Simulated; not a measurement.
**CH₆GaNS: single points with varied inputs**

Aim: run CH₆GaNS under a spread of inputs, and see what each costs and gives.

Computed with an electronic-structure code, Gaussian basis. Level: the settings change from run to run.

**1. The molecule**

The geometry comes from an earlier relaxation with PBE0-D4 in a triple-zeta def2 set; it is a stationary point, not always the lowest conformer.

10 atoms, charge 0, spin multiplicity 1.

Atoms are counted from 1 here; the program's logs count them from 0.

Bond lengths: C1–Ga2 1.955 Å, C1–H5 1.090 Å, C1–H6 1.092 Å, C1–H7 1.092 Å, Ga2–N3 1.815 Å, Ga2–S4 2.213 Å, N3–H8 1.005 Å, N3–H9 1.005 Å, S4–H10 1.343 Å. Angles: Ga2–C1–H5 111.0°, Ga2–C1–H6 110.3°, Ga2–C1–H7 110.3°, H5–C1–H6 108.6°, H5–C1–H7 108.6°, H6–C1–H7 107.9°, C1–Ga2–N3 122.9°, C1–Ga2–S4 120.7°, N3–Ga2–S4 116.4°, Ga2–N3–H8 124.5°, Ga2–N3–H9 123.5°, H8–N3–H9 112.0°, Ga2–S4–H10 94.9°.

Coordinates:

```xyz
10
charge 0, multiplicity 1
C    -0.9701    1.3594    0.6031
Ga   -0.0168   -0.0970   -0.2865
N     1.1982   -1.1429    0.5641
S    -0.3831   -0.5491   -2.4219
H    -1.6446    1.8649   -0.0881
H    -1.5550    0.9730    1.4403
H    -0.2620    2.0912    0.9972
H     1.7020   -1.8975    0.1321
H     1.4445   -1.0312    1.5324
H     0.4869   -1.5708   -2.4727
```

**2. rPW86-PBE/def2-TZVPP**

Set apart from the defaults: D3(BJ) with three-body dispersion, high accuracy.

The input, in.yaml:

```yaml
crystal:
  periodic: [false, false, false]
  atoms:
    - {symbol: C, position_ang: [-0.970090, 1.359431, 0.603081]}
    - {symbol: Ga, position_ang: [-0.016845, -0.096956, -0.286509]}
    - {symbol: N, position_ang: [1.198169, -1.142935, 0.564058]}
    - {symbol: S, position_ang: [-0.383147, -0.549103, -2.421863]}
    - {symbol: H, position_ang: [-1.644554, 1.864894, -0.088082]}
    - {symbol: H, position_ang: [-1.554969, 0.973049, 1.440329]}
    - {symbol: H, position_ang: [-0.262002, 2.091159, 0.997243]}
    - {symbol: H, position_ang: [1.702048, -1.897523, 0.132064]}
    - {symbol: H, position_ang: [1.444474, -1.031246, 1.532401]}
    - {symbol: H, position_ang: [0.486916, -1.570770, -2.472712]}
basis:
  gaussian: {orbitals: def2-TZVPP}
hamiltonian: {xc: {name: rPW86-PBE}, dispersion: d3bjatm}
accuracy: high
```

Launch:

```
$ dft run in.yaml --threads 2 --pin off --events-out ev --progress --plain --max-ram 22528MiB --backend cpu
```

Output:

```text
Functional definition: rPW86-PBE
  name "rPW86-PBE"
  cite "Murray, Lee & Langreth, J. Chem. Theory Comput. 5, 2754 (2009) doi:10.1021/ct900365q"
  cite "Perdew, Burke & Ernzerhof, Phys. Rev. Lett. 77, 3865 (1996) doi:10.1103/PhysRevLett.77.3865"
  parent pbe
  exchange = rpw86_x
  correlation = pbe_c
4093 factors; integrals over basis functions are off by at most 3.6e-8 eV
mean field evaluation 1: about -65856.3295 eV, gradient 1.1e2 eV
mean field evaluation 2: about -65786.2112 eV, gradient 1.8e2 eV
mean field evaluation 4: about -65877.7359 eV, gradient 2.3e1 eV
mean field evaluation 8: about -65878.9234 eV, gradient 7.2e-1 eV
mean field evaluation 16: about -65878.9247 eV, gradient 6.8e-4 eV
mean field -65878.92472047 eV, -2421.0058291382 hartree, gradient 6.3e-8 eV, S^2 0.000000; 0 other end points of the search recorded, 0 dependent functions left out
reference -65878.92473470 eV, -2421.0058296612 hartree; 33, 33 occupied and 203, 203 virtual orbitals, 4093 factors
Total energy: -65879.11895930 eV, -2421.0129672838 hartree
```

Wall time 24 s (2 threads of AMD EPYC 7R13, shared host); peak memory 1.5 GiB.

**3. SPW92/cc-pVDZ**

Set apart from the defaults: the search for lower states set to full.

Changes to in.yaml since step 2:

```diff
@@ -14,4 +14,4 @@
 basis:
-  gaussian: {orbitals: def2-TZVPP}
-hamiltonian: {xc: {name: rPW86-PBE}, dispersion: d3bjatm}
-accuracy: high
+  gaussian: {orbitals: cc-pVDZ}
+hamiltonian: {xc: {name: SPW92}}
+scf: {lower_state_search: full}
```

Same command.

Output:

```text
Functional definition: SPW92
  name "SPW92"
  cite "Dirac, Proc. Camb. Phil. Soc. 26, 376 (1930) doi:10.1017/S0305004100016108"
  cite "Slater, Phys. Rev. 81, 385 (1951) doi:10.1103/PhysRev.81.385"
  cite "Perdew & Wang, Phys. Rev. B 45, 13244 (1992) doi:10.1103/PhysRevB.45.13244"
  exchange = slater_x
  correlation = pw_c
1355 factors; their error is unknown
mean field evaluation 1: about -65679.5003 eV, gradient 8.7e1 eV
mean field evaluation 2: about -65624.2534 eV, gradient 1.5e2 eV
mean field evaluation 4: about -65695.5327 eV, gradient 1.4e1 eV
mean field evaluation 8: about -65696.0857 eV, gradient 3.1e-1 eV
mean field evaluation 16: about -65696.0486 eV, gradient 1.0e-4 eV
mean field evaluation 32: about -65643.3514 eV, gradient 6.5e1 eV
mean field -65696.04859609 eV, -2414.2852555252 hartree, gradient 9.9e-6 eV, S^2 0.000000; 1 other end points of the search recorded, 0 dependent functions left out
reference -65696.04863370 eV, -2414.2852569073 hartree; 33, 33 occupied and 70, 70 virtual orbitals, 1355 factors
Total energy: -65696.04863370 eV, -2414.2852569073 hartree
```

Wall time 1.5 s (2 threads of AMD EPYC 7R13, shared host).

**4. CAM-B3LYP/def2-TZVP**

This run has D4 dispersion, relativity set to none.

Changes to in.yaml since step 3:

```diff
@@ -14,4 +14,3 @@
 basis:
-  gaussian: {orbitals: cc-pVDZ}
-hamiltonian: {xc: {name: SPW92}}
-scf: {lower_state_search: full}
+  gaussian: {orbitals: def2-TZVP}
+hamiltonian: {xc: {name: CAM-B3LYP}, dispersion: d4, pseudopotentials: {relativity: none}}
```

Same command.

Output:

```text
Functional definition: CAM-B3LYP
  name "CAM-B3LYP"
  cite "Yanai, Tew & Handy, Chem. Phys. Lett. 393, 51 (2004) doi:10.1016/j.cplett.2004.06.011"
  cite "Iikura, Tsuneda, Yanai & Hirao, J. Chem. Phys. 115, 3540 (2001) doi:10.1063/1.1383587"
  cite "Becke, Phys. Rev. A 38, 3098 (1988) doi:10.1103/PhysRevA.38.3098"
  cite "Lee, Yang & Parr, Phys. Rev. B 37, 785 (1988) doi:10.1103/PhysRevB.37.785"
  cite "Vosko, Wilk & Nusair, Can. J. Phys. 58, 1200 (1980) doi:10.1139/p80-159"
  parameter alpha = 0.19
  parameter beta = 0.46
  parameter omega = 0.33/bohr
  parameter ac = 0.81
  # Exact exchange under (alpha + beta erf(omega r))/r, Becke's under what is left of 1/r.
  exchange = (1 - alpha - beta)*b88_x + beta*b88_x_sr(omega) + alpha*exact_x + beta*exact_x_lr(omega)
  correlation = (1 - ac)*vwn5_c + ac*lyp_c
1273 factors; their error is unknown
333 factors; integrals over basis functions are off by at most 1.5e-5 eV
mean field evaluation 1: about -65833.1937 eV, gradient 7.5e1 eV
mean field evaluation 2: about -65827.9066 eV, gradient 9.0e1 eV
mean field evaluation 4: about -65843.6160 eV, gradient 3.5e0 eV
mean field evaluation 8: about -65843.6458 eV, gradient 7.6e-2 eV
mean field evaluation 16: about -65843.7936 eV, gradient 5.1e-5 eV
mean field -65843.79364523 eV, -2419.7147859360 hartree, gradient 5.1e-5 eV, S^2 0.000000; 0 other end points of the search recorded, 0 dependent functions left out
reference -65843.79377587 eV, -2419.7147907369 hartree; 33, 33 occupied and 150, 150 virtual orbitals, 1273 factors
Total energy: -65843.97875126 eV, -2419.7215884572 hartree
```

Wall time 4.2 s (2 threads of AMD EPYC 7R13, shared host).

**5. B3LYP/aug-cc-pVDZ**

This run has charge +1, multiplicity 2, high accuracy.

Changes to in.yaml since step 4:

```diff
@@ -14,3 +14,7 @@
 basis:
-  gaussian: {orbitals: def2-TZVP}
-hamiltonian: {xc: {name: CAM-B3LYP}, dispersion: d4, pseudopotentials: {relativity: none}}
+  gaussian: {orbitals: aug-cc-pVDZ}
+total_charge: 1
+magnetization: {spin_polarized: true, initial_magnetization: 1}
+hamiltonian: {xc: {name: B3LYP}}
+accuracy: high
+output: {forces: true}
```

Launched as before.

Output:

```text
Functional definition: B3LYP
  name "B3LYP"
  cite "Stephens, Devlin, Chabalowski & Frisch, J. Phys. Chem. 98, 11623 (1994) doi:10.1021/j100096a001"
  cite "Becke, Phys. Rev. A 38, 3098 (1988) doi:10.1103/PhysRevA.38.3098"
  cite "Lee, Yang & Parr, Phys. Rev. B 37, 785 (1988) doi:10.1103/PhysRevB.37.785"
  cite "Vosko, Wilk & Nusair, Can. J. Phys. 58, 1200 (1980) doi:10.1139/p80-159"
  parameter a0 = 0.2
  parameter ax = 0.72
  parameter ac = 0.81
  exchange = (1 - a0 - ax)*slater_x + ax*b88_x + a0*exact_x
  correlation = (1 - ac)*vwn_rpa_c + ac*lyp_c
3276 factors; integrals over basis functions are off by at most 4.4e-9 eV
mean field evaluation 1: about -65806.0503 eV, gradient 7.6e1 eV
mean field evaluation 2: about -65703.6720 eV, gradient 1.3e2 eV
mean field evaluation 4: about -65826.7659 eV, gradient 3.0e1 eV
mean field evaluation 8: about -65832.5799 eV, gradient 8.6e-1 eV
mean field evaluation 16: about -65832.6566 eV, gradient 4.8e-3 eV
mean field evaluation 32: about -65831.7440 eV, gradient 7.9e0 eV
mean field -65832.65659947 eV, -2419.3055070531 hartree, gradient 7.5e-8 eV, S^2 0.766698; 2 other end points of the search recorded, 0 dependent functions left out
the calculation of the forces begins
reference -65832.65666090 eV, -2419.3055093105 hartree; 33, 32 occupied and 130, 131 virtual orbitals, 3276 factors
Total energy: -65832.65666090 eV, -2419.3055093105 hartree
Atom 0 at    -0.970090     1.359431     0.603081 Å, force     0.065353    -0.105261    -0.065994 eV/Å
Atom 1 at    -0.016845    -0.096956    -0.286509 Å, force    -1.309574     1.667619     0.398377 eV/Å
Atom 2 at     1.198169    -1.142935     0.564058 Å, force     0.554915    -0.669276    -0.072039 eV/Å
Atom 3 at    -0.383147    -0.549103    -2.421863 Å, force    -0.210919    -0.007731    -0.611329 eV/Å
Atom 4 at    -1.644554     1.864894    -0.088082 Å, force    -0.117284     0.065749    -0.179203 eV/Å
Atom 5 at    -1.554969     0.973049     1.440329 Å, force    -0.111718    -0.142949     0.166934 eV/Å
Atom 6 at    -0.262002     2.091159     0.997243 Å, force     0.202745     0.128883     0.059000 eV/Å
Atom 7 at     1.702048    -1.897523     0.132064 Å, force     0.418430    -0.534856    -0.137598 eV/Å
Atom 8 at     1.444474    -1.031246     1.532401 Å, force     0.184399     0.054439     0.649290 eV/Å
Atom 9 at     0.486916    -1.570770    -2.472712 Å, force     0.323654    -0.456617    -0.207439 eV/Å
Dipole moment:     0.472326    -0.468549     0.181567 e Å
```

Run time: 29 s. Hardware: 2 threads of AMD EPYC 7R13, shared host; peak memory 1.3 GiB.

Largest force 2.157 eV/Å, ⟨S²⟩ 0.767.

**6. wB97/pcseg-2**

Set apart from the defaults: unrestricted orbitals, finite nuclei.

Changes to in.yaml since step 5:

```diff
@@ -14,7 +14,5 @@
 basis:
-  gaussian: {orbitals: aug-cc-pVDZ}
-total_charge: 1
-magnetization: {spin_polarized: true, initial_magnetization: 1}
-hamiltonian: {xc: {name: B3LYP}}
-accuracy: high
+  gaussian: {orbitals: pcseg-2, nuclear_model: gaussian}
+magnetization: {spin_polarized: true, initial_magnetization: 0}
+hamiltonian: {xc: {name: wB97}}
 output: {forces: true}
```

Same command.

Output:

```text
Functional definition: wB97
  name "wB97"
  cite "Chai & Head-Gordon, J. Chem. Phys. 128, 084106 (2008) doi:10.1063/1.2834918"
  cite "Becke, J. Chem. Phys. 107, 8554 (1997) doi:10.1063/1.475007"
  parameter omega = 0.4/bohr
  parameter cx1 = 1.13116
  parameter cx2 = -2.74915
  parameter cx3 = 12.0900
  parameter cx4 = -5.71642
  parameter css1 = -2.55352
  parameter css2 = 11.8926
  parameter css3 = -26.9452
  parameter css4 = 17.0927
  parameter cos1 = 3.99051
  parameter cos2 = -17.0066
  parameter cos3 = 1.07292
  parameter cos4 = 8.88211
  # The coefficients of nought are those of the uniform gas.
  exchange = spin_sum(e_x_unif_sr(omega)*poly(b97_u_x, 1, cx1, cx2, cx3, cx4)) + exact_x_lr(omega)
  correlation = spin_sum(e_c_pw_same_spin*poly(b97_u_same, 1, css1, css2, css3, css4))
      + integral(e_c_pw_opposite_spin*poly(b97_u_opposite, 1, cos1, cos2, cos3, cos4))
1252 factors; their error is unknown
386 factors; integrals over basis functions are off by at most 5.6e-5 eV
mean field evaluation 1: about -65838.8978 eV, gradient 4.4e1 eV
mean field evaluation 2: about -65840.1808 eV, gradient 4.0e1 eV
mean field evaluation 4: about -65846.4653 eV, gradient 1.4e0 eV
mean field evaluation 8: about -65846.4793 eV, gradient 2.8e-2 eV
mean field evaluation 16: about -65846.4306 eV, gradient 6.0e-5 eV
mean field -65846.43064231 eV, -2419.8116937911 hartree, gradient 6.0e-5 eV, S^2 0.000000; 0 other end points of the search recorded, 0 dependent functions left out
the calculation of the forces begins
reference -65846.43062923 eV, -2419.8116933105 hartree; 33, 33 occupied and 188, 188 virtual orbitals, 1252 factors
Total energy: -65846.43062923 eV, -2419.8116933105 hartree
Atom 0 at    -0.970090     1.359431     0.603081 Å, force     0.084287    -0.129432    -0.070799 eV/Å
Atom 1 at    -0.016845    -0.096956    -0.286509 Å, force    -0.082588     0.037783    -0.142145 eV/Å
Atom 2 at     1.198169    -1.142935     0.564058 Å, force    -0.050117     0.041507    -0.037618 eV/Å
Atom 3 at    -0.383147    -0.549103    -2.421863 Å, force     0.191764    -0.104522     0.284906 eV/Å
Atom 4 at    -1.644554     1.864894    -0.088082 Å, force     0.012475    -0.003087     0.026018 eV/Å
Atom 5 at    -1.554969     0.973049     1.440329 Å, force     0.016439     0.024230    -0.021029 eV/Å
Atom 6 at    -0.262002     2.091159     0.997243 Å, force    -0.030263    -0.016304    -0.004642 eV/Å
Atom 7 at     1.702048    -1.897523     0.132064 Å, force    -0.012151     0.025654     0.029241 eV/Å
Atom 8 at     1.444474    -1.031246     1.532401 Å, force    -0.003658    -0.015572    -0.049704 eV/Å
Atom 9 at     0.486916    -1.570770    -2.472712 Å, force    -0.126188     0.139743    -0.014229 eV/Å
Dipole moment:     0.193994    -0.055066     0.412382 e Å
```

Wall time 15 s (2 threads of AMD EPYC 7R13, shared host); peak memory 0.64 GiB.

Largest force 0.359 eV/Å, dipole 2.20 D, ⟨S²⟩ 0.000.

**7. PBE0-DH/aug-cc-pVTZ**

Changes to in.yaml since step 6:

```diff
@@ -14,5 +14,4 @@
 basis:
-  gaussian: {orbitals: pcseg-2, nuclear_model: gaussian}
-magnetization: {spin_polarized: true, initial_magnetization: 0}
-hamiltonian: {xc: {name: wB97}}
+  gaussian: {orbitals: aug-cc-pVTZ}
+hamiltonian: {xc: {name: PBE0-DH}}
 output: {forces: true}
```

Launch:

```
$ dft run in.yaml --threads 2 --pin off --events-out ev --progress --plain --max-ram 22528MiB --backend cuda --devices 0, --max-vram 18GiB
```

Output:

```text
Functional definition: PBE0-DH
  name "PBE0-DH"
  cite "Brémond & Adamo, J. Chem. Phys. 135, 024106 (2011) doi:10.1063/1.3604569"
  cite "Perdew, Burke & Ernzerhof, Phys. Rev. Lett. 77, 3865 (1996) doi:10.1103/PhysRevLett.77.3865"
  parameter a = 1/2
  parameter c = 1/8
  exchange = (1 - a)*pbe_x + a*exact_x
  correlation = (1 - c)*pbe_c + c*(mp2_os + mp2_ss)
1936 factors; integrals over basis functions are off by at most 8.9e-4 eV
mean field evaluation 1: about -65812.9952 eV, gradient 6.9e1 eV
mean field evaluation 2: about -65813.0481 eV, gradient 6.9e1 eV
mean field evaluation 4: about -65822.1730 eV, gradient 9.6e0 eV
mean field evaluation 8: about -65822.3792 eV, gradient 5.2e-1 eV
mean field evaluation 16: about -65822.3798 eV, gradient 2.8e-4 eV
mean field -65822.37979873 eV, -2418.9278415917 hartree, gradient 5.8e-6 eV, S^2 0.000000; 0 other end points of the search recorded, 0 dependent functions left out
16 core orbitals not correlated: weight in the atoms' cores, before any rotation towards them, 1.000 or more for the frozen orbitals, at most 0.000 for the correlated occupied ones
reference -65822.37983203 eV, -2418.9278428155 hartree; 17, 17 occupied and 306, 306 virtual orbitals, 1936 factors
second order -25.60869115 eV of doubles, -0.00000000 eV of singles
the calculation of the forces begins
Total energy: -65825.58091842 eV, -2419.0454805707 hartree
Atom 0 at    -0.970090     1.359431     0.603081 Å, force    -0.002357    -0.001450    -0.000973 eV/Å
Atom 1 at    -0.016845    -0.096956    -0.286509 Å, force     0.036245    -0.014934     0.063111 eV/Å
Atom 2 at     1.198169    -1.142935     0.564058 Å, force    -0.018673     0.017976    -0.007194 eV/Å
Atom 3 at    -0.383147    -0.549103    -2.421863 Å, force     0.080778    -0.059680     0.082269 eV/Å
Atom 4 at    -1.644554     1.864894    -0.088082 Å, force     0.080951    -0.056111     0.091832 eV/Å
Atom 5 at    -1.554969     0.973049     1.440329 Å, force     0.072297     0.048149    -0.102338 eV/Å
Atom 6 at    -0.262002     2.091159     0.997243 Å, force    -0.086488    -0.089214    -0.047743 eV/Å
Atom 7 at     1.702048    -1.897523     0.132064 Å, force    -0.075346     0.125742     0.096939 eV/Å
Atom 8 at     1.444474    -1.031246     1.532401 Å, force    -0.025943    -0.039942    -0.171947 eV/Å
Atom 9 at     0.486916    -1.570770    -2.472712 Å, force    -0.061463     0.069465    -0.003956 eV/Å
Dipole moment:     0.171263    -0.037002     0.392487 e Å
```

It took 7.5 s on 1 × H100 (card shared with other runs) with 2 threads of AMD EPYC 7R13, shared host; peak host memory 2 GiB.

Largest force 0.178 eV/Å, dipole 2.06 D.

**8. LC-wPBE/6-31G**

Options: multiplicity 3, the search for lower states set to full.

Changes to in.yaml since step 7:

```diff
@@ -14,4 +14,6 @@
 basis:
-  gaussian: {orbitals: aug-cc-pVTZ}
-hamiltonian: {xc: {name: PBE0-DH}}
+  gaussian: {orbitals: 6-31G}
+magnetization: {spin_polarized: true, initial_magnetization: 2}
+hamiltonian: {xc: {name: LC-wPBE}}
+scf: {lower_state_search: full}
 output: {forces: true}
```

Launch:

```
$ dft run in.yaml --threads 2 --pin off --events-out ev --progress --plain --max-ram 22528MiB --backend cpu
```

Output:

```text
Functional definition: LC-wPBE
  name "LC-wPBE"
  cite "Vydrov & Scuseria, J. Chem. Phys. 125, 234109 (2006) doi:10.1063/1.2409292"
  cite "Heyd & Scuseria, J. Chem. Phys. 120, 7274 (2004) doi:10.1063/1.1668634"
  cite "Ernzerhof & Perdew, J. Chem. Phys. 109, 3313 (1998) doi:10.1063/1.476928"
  cite "Perdew, Burke & Ernzerhof, Phys. Rev. Lett. 77, 3865 (1996) doi:10.1103/PhysRevLett.77.3865"
  parent pbe
  parameter omega = 0.4/bohr
  exchange = pbe_x_sr(omega) + exact_x_lr(omega)
  correlation = pbe_c
847 factors; integrals over basis functions are off by at most 2.7e-4 eV
339 factors; integrals over basis functions are off by at most 1.1e-5 eV
mean field evaluation 1: about -65803.0286 eV, gradient 4.2e1 eV
mean field evaluation 2: about -65803.0112 eV, gradient 4.2e1 eV
mean field evaluation 4: about -65810.3520 eV, gradient 1.2e1 eV
mean field evaluation 8: about -65811.2888 eV, gradient 5.6e-1 eV
mean field evaluation 16: about -65811.4318 eV, gradient 1.2e-1 eV
mean field evaluation 32: about -65811.0750 eV, gradient 3.0e0 eV
mean field evaluation 64: about -65811.5710 eV, gradient 1.0e0 eV
mean field evaluation 96: about -65707.0148 eV, gradient 1.6e2 eV
mean field evaluation 128: about -65811.4320 eV, gradient 9.9e-5 eV
mean field evaluation 160: about -65811.4320 eV, gradient 2.2e-3 eV
mean field evaluation 192: about -65811.4138 eV, gradient 3.0e-1 eV
mean field evaluation 224: about -65811.2881 eV, gradient 5.4e-1 eV
mean field evaluation 256: about -65811.4320 eV, gradient 4.0e-4 eV
mean field -65811.65372414 eV, -2418.5336656212 hartree, gradient 2.8e-6 eV, S^2 2.011419; 19 other end points of the search recorded, 0 dependent functions left out
the calculation of the forces begins
reference -65811.65372415 eV, -2418.5336656216 hartree; 34, 32 occupied and 38, 40 virtual orbitals, 847 factors
Total energy: -65811.65372415 eV, -2418.5336656216 hartree
Atom 0 at    -0.970090     1.359431     0.603081 Å, force     0.547939    -0.359197     0.646678 eV/Å
Atom 1 at    -0.016845    -0.096956    -0.286509 Å, force    -3.038193     2.998112    -0.973580 eV/Å
Atom 2 at     1.198169    -1.142935     0.564058 Å, force     2.065468    -1.824610     1.228531 eV/Å
Atom 3 at    -0.383147    -0.549103    -2.421863 Å, force    -0.162822    -0.048696    -0.651541 eV/Å
Atom 4 at    -1.644554     1.864894    -0.088082 Å, force     0.066894    -0.132663    -0.154067 eV/Å
Atom 5 at    -1.554969     0.973049     1.440329 Å, force    -0.153843     0.144073    -0.029627 eV/Å
Atom 6 at    -0.262002     2.091159     0.997243 Å, force    -0.132386     0.175995    -0.032202 eV/Å
Atom 7 at     1.702048    -1.897523     0.132064 Å, force     0.347185    -0.546377    -0.355995 eV/Å
Atom 8 at     1.444474    -1.031246     1.532401 Å, force     0.080424     0.186215     0.691938 eV/Å
Atom 9 at     0.486916    -1.570770    -2.472712 Å, force     0.379335    -0.592853    -0.370135 eV/Å
Dipole moment:     1.067288    -0.788028     1.025920 e Å
```

It took 22 s on 2 threads of AMD EPYC 7R13, shared host.

Largest force 4.378 eV/Å, dipole 8.06 D, ⟨S²⟩ 2.011.

(Part 1 of 2 ends here.)
